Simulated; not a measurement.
# ErAlS2: one candidate of a structure search

Where does this trial cell of ErAlS2 go when cell and atoms are let free?

Method: DFT PBE, scalar-relativistic, plane waves, PAW; 4f electrons in the core of a trivalent norm-conserving potential.

## (1) The system as given

Symmetry: Amm2, No. 38, orthorhombic system. The conventional cell has a = 4.134 Å, b = 5.056 Å, c = 6.765 Å, α = 90.00°, β = 90.00°, γ = 90.00°. Around Er (site symmetry mm2) lie 8 S at 3.00 to 3.03 Å and 6 Al at 3.35 Å. Around Al (site symmetry mm2) lie 4 S at 2.18 to 2.23 Å. Around S (site symmetry m) lie 1 S at 1.54 Å and 2 Al at 2.18 to 2.23 Å.

As a file:

```cif
data_structure
_symmetry_space_group_name_H-M 'Amm2'
_symmetry_Int_Tables_number 38
_cell_length_a 4.1342
_cell_length_b 5.0560
_cell_length_c 6.7650
_cell_angle_alpha 90.000
_cell_angle_beta 90.000
_cell_angle_gamma 90.000
_cell_volume 141.40
loop_
_atom_site_label
_atom_site_type_symbol
_atom_site_symmetry_multiplicity
_atom_site_Wyckoff_symbol
_atom_site_fract_x
_atom_site_fract_y
_atom_site_fract_z
_atom_site_occupancy
Er1 Er 2 a 0.00000 0.50000 0.50035 1
Al1 Al 2 b 0.50000 0.50000 0.11113 1
S1 S 4 e 0.50000 0.65210 0.80176 1
```

The cell is invented: species swapped into a database cell of GdNiC2 (Amm2, No. 38), with Er on the Gd sites, Al on the Ni sites and S on the C sites. The dimensions are guesses.

## (2) Probe: one point on a coarse mesh

Contents of input.yaml:

```yaml
crystal:
  lattice:
    - [4.13418128, 0.0, 0.0]
    - [0.0, 2.52799844, 3.38249422]
    - [0.0, -2.52799844, 3.38249422]
  atoms:
    - { symbol: Er, position: [0.0, 0.00035411, 0.00035411] }
    - { symbol: Al, position: [0.5, 0.61113, 0.61113] }
    - { symbol: S, position: [0.5, 0.45385888, 0.14965548] }
    - { symbol: S, position: [0.5, 0.14965548, 0.45385888] }
basis:
  ecutwfc: 770
kpoints:
  mp_grid: { grid: [4, 4, 4] }
hamiltonian:
  xc: pbe
  pseudopotentials:
    kind: paw
    paw: { Er: "pseudopotentials/pbe/nc/lanthanide_3plus/Er.nc.paw" }
scf:
  occupations: { method: gaussian, width: 0.1 }
  lower_state_search: "off"
output:
  forces: true
  stress: true
  eigenvalues: true
```

Run with:

```bash
$ dft run input.yaml --threads 1 --pin off --max-ram 2560MiB --backend cpu --events-out ev --progress --plain --runs-dir out
```

Output, cut to the lines that bear on the results:

```text
Warning: RAYON_NUM_THREADS=1 ignored (pool sized by the plan → 1); use --threads N
Er: read from a norm-conserving record beside PAW files; such a site has no one-centre terms, and under a hybrid no exact exchange with its core (scaled_semilocal), whatever hamiltonian.pseudopotentials.frozen_core_exchange says
[...]
Pseudopotentials: kind: paw
Pseudopotential: Er, nc, valence charge 11, recommended cutoff 761.918815 eV (normal), <dir>
Pseudopotential: Al, paw, valence charge 3, recommended cutoff 420 eV (normal), Al.paw
Pseudopotential: S, paw, valence charge 6, recommended cutoff 420 eV (normal), S.paw
Functional definition: PBE
[...]
Crystal: 4 atoms, lattice volume = 70.702 Å³
[...]
E sigma→0 (E₀):  -3563.051043 eV
Entropy (-TS):   -0.011932 eV (-2.983 meV/atom)
Fermi energy:    11.874131 eV
[...]
--- Forces (eV/Å), atoms counted from 1 ---
  atom   1  Er     0.00000000    -0.00000000    -0.51946354
  atom   2  Al     0.00000000     0.00000000     0.87454797
  atom   3  S     -0.00000000    31.30048446    -0.17754261
  atom   4  S      0.00000000   -31.30048446    -0.17754261
[...]
--- Stress (GPa, compression-positive) ---
       -6.652454      -0.000000       0.000000
       -0.000000     130.831962       0.000000
        0.000000       0.000000      22.529887
  P = ⅓ Tr σ = 48.9031 GPa (489.031 kbar)
--- Band table (eV; the first three rows and the last of 21) ---
  k-point 0: bands = ["-40.2340", "-14.0575", "-14.0446", "-13.9769", "-10.0375", "-0.5710", "1.1050", "2.5905", "3.3104", "6.3244", "9.2419", "9.9145", "10.6453", "12.1655", "12.2151", "12.9812", "13.0763"]
[...]
```

Run time: 15 s. Hardware: 1 thread of Intel Xeon at 2.50GHz (Skylake/Cascade Lake), shared host; peak memory 0.36 GiB.

Read-out: pressure 48.9 GPa, largest force 31.30 eV/Å, gap on this mesh none (metal). A cheap, loose relaxation comes first.

## (3) A loose first relaxation

Changes to input.yaml since step 2:

```diff
@@ -26 +26,6 @@
   eigenvalues: true
+relax:
+  adjacent_minimum: "off"
+  f_tol: 0.04
+  max_steps: 70
+  cell: { stress_tol: 0.4 }
```

Run with:

```bash
$ dft run input.yaml --threads 1 --pin off --max-ram 2560MiB --backend cpu --events-out ev --progress --plain --runs-dir out
```

Output:

```text
Warning: RAYON_NUM_THREADS=1 ignored (pool sized by the plan → 1); use --threads N
Er: read from a norm-conserving record beside PAW files; such a site has no one-centre terms, and under a hybrid no exact exchange with its core (scaled_semilocal), whatever hamiltonian.pseudopotentials.frozen_core_exchange says
Engine: dft, x86_64-unknown-linux-gnu
[... 5 set-up lines as earlier in the session ...]
  parameter kappa = 0.804
  parameter beta = 0.06672455060314922
  exchange = pbe_x(kappa = kappa, mu = beta*pi^2/3)
  correlation = pbe_c(beta = beta)
Crystal: 4 atoms, lattice volume = 70.702 Å³
Basis set: ecut = 770 eV, 3439 PW (Γ), exchange–correlation on 80×80×80 points (8 copies of the dense FFT grid, shifted against one another)
Bands: 17, of which v1, the nominal top of the filled ones, is band 13 counted from 1 (12 counted from 0)
Symmetry: 4 space group operations
Space group: Amm2 (ITA 38), of the structure as read, at distance tolerance 4.1e-5 Å
k-points: 21 of 64 (time reversal used)
Non-local potential: Er, projectors of the file, l = 0: 2, l = 1: 2, l = 2: 2, l = 3: 1
Non-local potential: Al, projectors of the file, l = 0: 2, l = 1: 2, l = 2: 1
Non-local potential: S, projectors of the file, l = 0: 2, l = 1: 2, l = 2: 2
PAW form: soft (Blöchl's): semilocal exchange-correlation on the pseudo side does not see the compensation charge
PAW one-centre angular grid: Al, 110 points (default); XC on 64 Gauss nodes
PAW one-centre angular grid: S, 110 points (default); XC on 64 Gauss nodes
Initial density: superposition of atomic densities (chi_scale 0.1, normalization cell, long waves kept (reshape's long-wave potential 0.00 eV rms))
Initial wavefunctions: pseudopotential atomic-orbital guess
Functional: x = pbe(κ = 0.804, μ = 0.2195149727645171), c = pbe(β = 0.06672455060314922)
SCF iter   1: F=—  HF=-3563.597380 eV  |F-HF|=—  |Δ(HF+E_count)|=         —  Δρ=4.77e-2  dr2=1.70e0  ethr=3.10e-3  ⟨swp⟩=6.1  Hψ=2104  notcnv=0
preconditioner: auto → Kerker (q_TF=auto, 2.309 Å⁻¹)  [metal: Δε(μ)=0.013 eV  Ē_g=7.587 eV  σ=0.100 eV  W_gap=0.07  n_scr=16 (ndim 8)  ℏωp=17.7 eV  f_vac=0.000  D(μ)=3.54/eV (n_scr^D=26)]
SCF iter   2: F=—  HF=-3563.222384 eV  |F-HF|=—  |Δ(HF+E_count)|=   3.75e-1  Δρ=2.61e-2  dr2=4.72e-1  ethr=3.10e-3  ⟨swp⟩=3.0  Hψ=659  notcnv=0
preconditioner: auto → none  [insulator: Δε(μ)=0.120 eV  Ē_g=7.796 eV  σ=0.100 eV  W_gap=0.60  n_scr=16 (ndim 8)  ℏωp=17.7 eV  f_vac=0.000  D(μ)=2.36/eV (n_scr^D=20)  ε∞_Penn≈6.1]
SCF iter   3: F=—  HF=-3563.097827 eV  |F-HF|=—  |Δ(HF+E_count)|=   1.25e-1  Δρ=9.03e-3  dr2=1.73e-1  ethr=1.81e-3  ⟨swp⟩=2.6  Hψ=648  notcnv=0
SCF iter   4: F=—  HF=-3563.057022 eV  |F-HF|=—  |Δ(HF+E_count)|=   4.08e-2  Δρ=2.32e-3  dr2=2.55e-3  ethr=6.66e-4  ⟨swp⟩=3.4  Hψ=638  notcnv=0
SCF iter   5: F=—  HF=-3563.057276 eV  |F-HF|=—  |Δ(HF+E_count)|=   2.54e-4  Δρ=8.39e-4  dr2=9.45e-4  ethr=9.82e-6  ⟨swp⟩=2.2  Hψ=684  notcnv=0
SCF iter   6: F=—  HF=-3563.057024 eV  |F-HF|=—  |Δ(HF+E_count)|=   2.53e-4  Δρ=2.39e-4  dr2=5.56e-5  ethr=3.64e-6  ⟨swp⟩=2.0  Hψ=514  notcnv=0
SCF iter   7: F=—  HF=-3563.057009 eV  |F-HF|=—  |Δ(HF+E_count)|=   1.51e-5  Δρ=5.76e-5  dr2=1.98e-6  ethr=2.14e-7  ⟨swp⟩=2.4  Hψ=577  notcnv=0
SCF iter   8: F=—  HF=-3563.057009 eV  |F-HF|=—  |Δ(HF+E_count)|=   2.64e-7  Δρ=2.08e-5  dr2=4.17e-7  ethr=7.61e-9  ⟨swp⟩=2.0  Hψ=539  notcnv=0
SCF iter   9: F=-3563.057009 eV  HF=-3563.057009 eV  |F-HF|=1.21e-9  |Δ(HF+E_count)|=   6.53e-8  Δρ=4.61e-6  dr2=9.05e-9  ethr=3.85e-10  ⟨swp⟩=6.8  Hψ=1894  notcnv=0
SCF 1 converged in 9 iterations: F = -3563.057009 eV  dr2 = 9.05e-9
relax step   1: F+E_penalty+E_count = -3563.05700878 eV  Δ(F+E_penalty+E_count) = +0.000e0 eV  max|allowed force component| = 3.130e1 eV/Å  Δτ_max = 0.0000 Å  P = +48.903 GPa  Ω = 70.702 Å³  (9 SCF iters, dr2 threshold 1.00e-7 eV, accepted)
Crystal: 4 atoms, lattice volume = 74.760 Å³
Basis set: ecut = 770 eV, 3623 PW (Γ), exchange–correlation on 80×80×80 points (8 copies of the dense FFT grid, shifted against one another)
Initial density: handed on by an earlier stage of this run
Initial wavefunctions: those handed on with the density
iter 1 solved again at ethr=1.92e-3 eV; its pass at ethr=3.10e-3 eV (dr2=5.00e-1 eV) is discarded
SCF iter   1: F=—  HF=-3569.099775 eV  |F-HF|=—  |Δ(HF+E_count)|=         —  Δρ=2.79e-2  dr2=5.00e-1  ethr=1.92e-3  ⟨swp⟩=1.0  Hψ=2853  notcnv=0
preconditioner: auto → Kerker (q_TF=auto, 2.288 Å⁻¹)  [metal: Δε(μ)=0.011 eV  Ē_g=7.647 eV  σ=0.100 eV  W_gap=0.06  n_scr=16 (ndim 8)  ℏωp=17.2 eV  f_vac=0.000  D(μ)=2.05/eV (n_scr^D=16)]
SCF iter   2: F=—  HF=-3568.971412 eV  |F-HF|=—  |Δ(HF+E_count)|=   1.28e-1  Δρ=1.48e-2  dr2=1.34e-1  ethr=1.92e-3  ⟨swp⟩=2.0  Hψ=439  notcnv=0
SCF iter   3: F=—  HF=-3568.927841 eV  |F-HF|=—  |Δ(HF+E_count)|=   4.36e-2  Δρ=1.44e-3  dr2=2.19e-3  ethr=5.17e-4  ⟨swp⟩=2.3  Hψ=633  notcnv=0
SCF iter   4: F=—  HF=-3568.927438 eV  |F-HF|=—  |Δ(HF+E_count)|=   4.03e-4  Δρ=3.51e-4  dr2=1.79e-4  ethr=8.42e-6  ⟨swp⟩=2.3  Hψ=572  notcnv=0
SCF iter   5: F=—  HF=-3568.927402 eV  |F-HF|=—  |Δ(HF+E_count)|=   3.55e-5  Δρ=7.97e-5  dr2=5.70e-6  ethr=6.89e-7  ⟨swp⟩=2.0  Hψ=527  notcnv=0
SCF iter   6: F=-3568.927402 eV  HF=-3568.927403 eV  |F-HF|=8.76e-8  |Δ(HF+E_count)|=   3.09e-7  Δρ=1.93e-5  dr2=3.66e-7  ethr=1.54e-9  ⟨swp⟩=7.6  Hψ=1999  notcnv=0
the search or the solves at the SCF's close seem to have found levels that the self-consistency loop had missed (the run counts 1). By its estimate they hold under 1e-12 electrons; where the run keeps them, the occupations were computed again with them
SCF 2 converged in 6 iterations: F = -3568.927402 eV  dr2 = 3.66e-7
relax step   2: F+E_penalty+E_count = -3568.92740248 eV  Δ(F+E_penalty+E_count) = -5.870e0 eV  max|allowed force component| = 8.957e0 eV/Å  Δτ_max = 0.1068 Å  P = +18.657 GPa  Ω = 74.760 Å³  energy of the carried Pulay correction = -9.854e-5 eV  (6 SCF iters, dr2 threshold 4.00e-7 eV, accepted)
Crystal: 4 atoms, lattice volume = 76.367 Å³
Basis set: ecut = 770 eV, 3707 PW (Γ), exchange–correlation on 80×80×80 points (8 copies of the dense FFT grid, shifted against one another)
iter 1 solved again at ethr=1.76e-4 eV; its pass at ethr=3.10e-3 eV (dr2=4.59e-2 eV) is discarded
SCF iter   1: F=—  HF=-3570.582490 eV  |F-HF|=—  |Δ(HF+E_count)|=         —  Δρ=7.92e-3  dr2=4.64e-2  ethr=1.76e-4  ⟨swp⟩=1.0  Hψ=2872  notcnv=0
preconditioner: auto → Kerker (q_TF=auto, 2.280 Å⁻¹)  [metal: Δε(μ)=0.029 eV  Ē_g=8.792 eV  σ=0.100 eV  W_gap=0.16  n_scr=18 (ndim 8)  ℏωp=18.0 eV  f_vac=0.000  D(μ)=2.49/eV (n_scr^D=22)]
SCF iter   2: F=—  HF=-3570.572678 eV  |F-HF|=—  |Δ(HF+E_count)|=   9.81e-3  Δρ=4.54e-3  dr2=1.62e-2  ethr=1.76e-4  ⟨swp⟩=1.0  Hψ=357  notcnv=0
SCF iter   3: F=—  HF=-3570.567845 eV  |F-HF|=—  |Δ(HF+E_count)|=   4.83e-3  Δρ=5.99e-4  dr2=4.12e-4  ethr=6.24e-5  ⟨swp⟩=2.5  Hψ=582  notcnv=0
SCF iter   4: F=—  HF=-3570.567794 eV  |F-HF|=—  |Δ(HF+E_count)|=   5.09e-5  Δρ=1.24e-4  dr2=2.17e-5  ethr=1.59e-6  ⟨swp⟩=2.4  Hψ=573  notcnv=0
SCF iter   5: F=—  HF=-3570.567796 eV  |F-HF|=—  |Δ(HF+E_count)|=   1.38e-6  Δρ=3.04e-5  dr2=7.28e-7  ethr=8.35e-8  ⟨swp⟩=2.6  Hψ=621  notcnv=0
SCF iter   6: F=-3570.567796 eV  HF=-3570.567796 eV  |F-HF|=1.68e-9  |Δ(HF+E_count)|=   1.93e-7  Δρ=6.57e-6  dr2=4.29e-8  ethr=1.54e-9  ⟨swp⟩=7.0  Hψ=1783  notcnv=0
SCF 3 converged in 6 iterations: F = -3570.567796 eV  dr2 = 4.29e-8
relax step   3: F+E_penalty+E_count = -3570.56779571 eV  Δ(F+E_penalty+E_count) = -1.640e0 eV  max|allowed force component| = 5.375e0 eV/Å  Δτ_max = 0.0556 Å  P = +10.615 GPa  Ω = 76.367 Å³  energy of the carried Pulay correction = -1.361e-4 eV  (6 SCF iters, dr2 threshold 4.00e-7 eV, accepted)
[... from here on, the SCF cycles and remarks between the steps are left out ...]
relax step   4: F+E_penalty+E_count = -3571.93725604 eV  Δ(F+E_penalty+E_count) = -1.369e0 eV  max|allowed force component| = 4.373e0 eV/Å  Δτ_max = 0.0621 Å  P = +7.192 GPa  Ω = 76.529 Å³  energy of the carried Pulay correction = -1.398e-4 eV  (6 SCF iters, dr2 threshold 4.00e-7 eV, accepted)
relax step   5: F+E_penalty+E_count = -3573.34909441 eV  Δ(F+E_penalty+E_count) = -1.412e0 eV  max|allowed force component| = 2.039e0 eV/Å  Δτ_max = 0.0944 Å  P = +4.713 GPa  Ω = 76.606 Å³  energy of the carried Pulay correction = -1.416e-4 eV  (6 SCF iters, dr2 threshold 4.00e-7 eV, accepted)
relax step   6: F+E_penalty+E_count = -3573.96719984 eV  Δ(F+E_penalty+E_count) = -6.181e-1 eV  max|allowed force component| = 9.102e-1 eV/Å  Δτ_max = 0.0753 Å  P = +2.407 GPa  Ω = 77.428 Å³  energy of the carried Pulay correction = -1.604e-4 eV  (6 SCF iters, dr2 threshold 4.00e-7 eV, accepted)
relax step   7: F+E_penalty+E_count = -3574.22264494 eV  Δ(F+E_penalty+E_count) = -2.554e-1 eV  max|allowed force component| = 7.747e-1 eV/Å  Δτ_max = 0.0726 Å  P = +0.240 GPa  Ω = 78.004 Å³  energy of the carried Pulay correction = -1.735e-4 eV  (6 SCF iters, dr2 threshold 4.00e-7 eV, accepted)
relax step   8: F+E_penalty+E_count = -3574.29926865 eV  Δ(F+E_penalty+E_count) = -7.662e-2 eV  max|allowed force component| = 4.799e-1 eV/Å  Δτ_max = 0.0219 Å  P = +0.322 GPa  Ω = 77.481 Å³  energy of the carried Pulay correction = -1.616e-4 eV  (5 SCF iters, dr2 threshold 4.00e-7 eV, accepted)
relax step   9: F+E_penalty+E_count = -3574.32676200 eV  Δ(F+E_penalty+E_count) = -2.749e-2 eV  max|allowed force component| = 2.327e-1 eV/Å  Δτ_max = 0.0603 Å  P = +0.481 GPa  Ω = 77.356 Å³  energy of the carried Pulay correction = -1.588e-4 eV  (5 SCF iters, dr2 threshold 4.00e-7 eV, accepted)
relax step  10: F+E_penalty+E_count = -3574.33023836 eV  Δ(F+E_penalty+E_count) = -3.476e-3 eV  max|allowed force component| = 8.921e-2 eV/Å  Δτ_max = 0.0137 Å  P = -0.002 GPa  Ω = 77.671 Å³  energy of the carried Pulay correction = -1.659e-4 eV  (5 SCF iters, dr2 threshold 4.00e-7 eV, accepted)
relax step  11: F+E_penalty+E_count = -3574.33078144 eV  Δ(F+E_penalty+E_count) = -5.431e-4 eV  max|allowed force component| = 1.329e-2 eV/Å  Δτ_max = 0.0058 Å  P = +0.041 GPa  Ω = 77.616 Å³  energy of the carried Pulay correction = -1.647e-4 eV  (4 SCF iters, dr2 threshold 4.00e-7 eV, accepted)
relax step  12: F+E_penalty+E_count = -3574.38905226 eV  Δ(F+E_penalty+E_count) = -5.827e-2 eV  max|allowed force component| = 1.356e-2 eV/Å  Δτ_max = 0.0000 Å  P = +0.699 GPa  Ω = 77.616 Å³  stress off target by 1.65e0 GPa  SCF on the basis re-selected at this cell (its energy is not comparable with the rows above)  (5 SCF iters)
relax step  13: F+E_penalty+E_count = -3574.39289133 eV  Δ(F+E_penalty+E_count) = -3.839e-3 eV  max|allowed force component| = 2.455e-2 eV/Å  Δτ_max = 0.0059 Å  P = +0.164 GPa  Ω = 78.229 Å³  energy of the carried Pulay correction = -1.518e-5 eV  (5 SCF iters, dr2 threshold 4.00e-7 eV, accepted)
relax step  14: F+E_penalty+E_count = -3574.39330047 eV  Δ(F+E_penalty+E_count) = -4.091e-4 eV  max|allowed force component| = 5.663e-3 eV/Å  Δτ_max = 0.0069 Å  P = -0.009 GPa  Ω = 78.453 Å³  energy of the carried Pulay correction = -2.119e-5 eV  (4 SCF iters, dr2 threshold 4.00e-7 eV, accepted)
iter 1 solved again at ethr=1.43e-7 eV; its pass at ethr=3.10e-3 eV (dr2=3.71e-5 eV) is discarded
SCF iter   1: F=—  HF=-3574.393336 eV  |F-HF|=—  |Δ(HF+E_count)|=         —  Δρ=9.90e-6  dr2=4.07e-8  ethr=1.43e-7  ⟨swp⟩=3.0  Hψ=3116  notcnv=0
preconditioner: auto → Resta (q_TF=auto, 2.270 Å⁻¹)  ε∞=5.5  [insulator: Δε(μ)=0.154 eV  Ē_g=8.397 eV  σ=0.100 eV  W_gap=0.56  n_scr=18 (ndim 8)  ℏωp=17.8 eV  f_vac=0.000  D(μ)=1.17/eV (n_scr^D=4)  ε∞_Penn≈5.5]
SCF iter   2: F=—  HF=-3574.393324 eV  |F-HF|=—  |Δ(HF+E_count)|=   1.20e-5  Δρ=5.54e-6  dr2=1.48e-8  ethr=1.57e-10  ⟨swp⟩=2.0  Hψ=575  notcnv=0
SCF iter   3: F=-3574.393324 eV  HF=-3574.393324 eV  |F-HF|=5.46e-12  |Δ(HF+E_count)|=   1.20e-8  Δρ=9.86e-7  dr2=1.35e-9  ethr=9.85e-12  ⟨swp⟩=5.0  Hψ=1878  notcnv=0
SCF 15 converged in 3 iterations: F = -3574.393324 eV  dr2 = 1.35e-9
relax step  15: F+E_penalty+E_count = -3574.39332432 eV  Δ(F+E_penalty+E_count) = -2.385e-5 eV  max|allowed force component| = 5.706e-3 eV/Å  Δτ_max = 0.0000 Å  P = -0.008 GPa  Ω = 78.453 Å³  stress off target by 5.57e-2 GPa  SCF on the basis re-selected at this cell (its energy is not comparable with the rows above)  (3 SCF iters)
basis re-selected at this cell: Δ(F+E_penalty+E_count) = -2.385e-5 eV, ΔP = +0.000 GPa vs the last step (what re-selecting the basis moved, of the pressure what is left beyond the Pulay correction that the steps carried, after the strain that the cell walked since its last selection, with what the two solves' SCF thresholds leave and, on support functions, any second-order correction that the steps lacked; it is no measure of the basis error at this ecutwfc). This SCF's stress stands 5.57e-2 GPa from its target on what of the cell is left free (relax.cell.stress_tol is 4.00e-1 GPa) and its largest allowed force component is 5.71e-3 eV/Å (relax.f_tol is 4.00e-2 eV/Å): within both
SCF converged after 3 iterations
Free energy (F): -3574.393324 eV
Harris-Foulkes:  -3574.393324 eV  (|F-HF|=5.46e-12)
Internal energy: -3574.387469 eV  (E = F + TS)
E sigma→0 (E₀):  -3574.390397 eV
Entropy (-TS):   -0.005855 eV (-1.464 meV/atom)
Fermi energy:    10.130952 eV
--- Per-component energies (eV) ---
  E_band       = -115.681681
  E_kinetic    = 543.663003
  E_local      = -850.021497  (includes V_loc(G=0)·N_el)
  E_nonlocal   = 60.868214
  E_hartree    = 279.089963
  E_xc         = -549.851340
  E_vxc        = -414.716276  (∫ρ·V_xc dr)
  E_paw        = -1668.048436  (= ΣΔE_a)
  E_vpaw       = -13.655441  (= ΣTr[D̂ρ^β])
  E_aug_tail   = 0.000001  (compensation charges beyond the density's cutoff)
  E_ewald      = -1390.087376
  E_smearing   = -0.005855  (= −TS)
  E_closure    = 0.000000  (closes the sum)
  Σ components = -3574.393324   (vs F -3574.393324, Δ=0.00e0)
--- Forces (eV/Å), atoms counted from 1 ---
  atom   1  Er     0.00000000    -0.00000000    -0.00258228
  atom   2  Al     0.00000000     0.00000000    -0.00064242
  atom   3  S      0.00000000     0.00570637     0.00160164
  atom   4  S      0.00000000    -0.00570637     0.00160164
  max |Σ_I F_I| component: 2.14e-5 eV/Å
--- Stress (GPa, compression-positive) ---
        0.055513      -0.000000      -0.000000
       -0.000000      -0.055683      -0.000000
       -0.000000      -0.000000      -0.025322
  P = ⅓ Tr σ = -0.0085 GPa (-0.085 kbar)
--- Band table (eV; the first three rows and the last of 21) ---
  k-point 0: bands = ["-41.9459", "-15.7905", "-15.7739", "-15.5801", "-5.3002", "-3.4569", "3.3842", "3.4184", "6.6116", "6.7611", "6.8739", "7.0910", "7.9220", "9.1642", "11.1363", "11.6018", "12.3554"]
  k-point 1: bands = ["-41.9458", "-15.8003", "-15.7775", "-15.5794", "-5.0215", "-3.6941", "3.0864", "3.5901", "5.5293", "6.1213", "7.0359", "7.7510", "8.0701", "10.2697", "11.7289", "12.0639", "12.4506"]
  k-point 2: bands = ["-41.9458", "-15.8128", "-15.7782", "-15.5786", "-4.3974", "-4.2881", "3.0397", "3.8318", "4.6172", "5.5541", "6.9472", "7.6549", "9.6523", "10.7967", "12.1767", "12.5221", "12.5425"]
  k-point 20: bands = ["-41.9274", "-15.9810", "-15.7437", "-15.7356", "-3.8953", "-3.7398", "1.8581", "4.5347", "4.8938", "4.9633", "7.1054", "7.4547", "7.7710", "10.7615", "11.5529", "12.0500", "12.4683"]
--- Relaxed structure (13 steps of the walk, 13 accepted, 2 SCFs on fresh bases) ---
  F+E_penalty+E_count = -3574.39332432 eV   max|allowed force component| = 5.706e-3 eV/Å   (the final SCF, on the basis selected at the relaxed cell)
  cell:  # Å, volume = 78.4531 Å³
    - [3.4540338989298327, -4.8138462839707055e-34, -4.169994343489624e-33]
    - [-3.7061561446367255e-33, 3.4040171244691746, 3.336275446083574]
    - [-3.1174351828758154e-33, -3.4040171244691746, 3.336275446083574]
  atoms:
    - { symbol: Er, position: [-1.4194026342514084e-35, -0.0029575041307741516, -0.002957504130774149] }
    - { symbol: Al, position: [0.5, 0.578873908668261, 0.578873908668261] }
    - { symbol: S, position: [0.5, 0.5561781565362234, 0.08290390892628965] }
    - { symbol: S, position: [0.5, 0.08290390892628965, 0.5561781565362234] }
```

It took 3.3 min on 1 thread of Intel Xeon at 2.50GHz (Skylake/Cascade Lake), shared host; peak memory 0.39 GiB.

Step by step:

```
step  E - E(step 1) (eV/cell)  largest force component (eV/Å)  pressure (GPa)  volume (Å³)
   1                   0.0000                         31.3005           48.90        70.70
   2                  -5.8704                          8.9566           18.66        74.76
   3                  -7.5108                          5.3749           10.62        76.37
   4                  -8.8802                          4.3728            7.19        76.53
   5                 -10.2921                          2.0386            4.71        76.61
   6                 -10.9102                          0.9102            2.41        77.43
   7                 -11.1656                          0.7747            0.24        78.00
   8                 -11.2423                          0.4799            0.32        77.48
   9                 -11.2698                          0.2327            0.48        77.36
  10                 -11.2732                          0.0892            0.00        77.67
  11                 -11.2738                          0.0133            0.04        77.62
  12                 -11.3320                          0.0136            0.70        77.62
  13                 -11.3359                          0.0245            0.16        78.23
  14                 -11.3363                          0.0057           -0.01        78.45
  15                 -11.3363                          0.0057           -0.01        78.45
```

Step 1 is the start. Steps 12, 15 each repeat the geometry before them on a plane-wave basis chosen anew, so the energy can jump there without any move.

Lengths and angles in the start's conventional setting:

|  | before | after | change |
| --- | --- | --- | --- |
| a (Å) | 4.134 | 3.454 | -16.5 % |
| b (Å) | 5.056 | 6.808 | +34.7 % |
| c (Å) | 6.765 | 6.673 | -1.4 % |
| volume (Å³/atom) | 17.68 | 19.61 | +11.0 % |
| shortest distance (Å) | 1.538 | 2.364 | +53.7 % |
| space group (0.01 Å) | Amm2 | Amm2 | same |

The run keeps the 4 symmetry operations of the start, so it could not have lowered the symmetry.

(Part 1 of 3 ends here.)
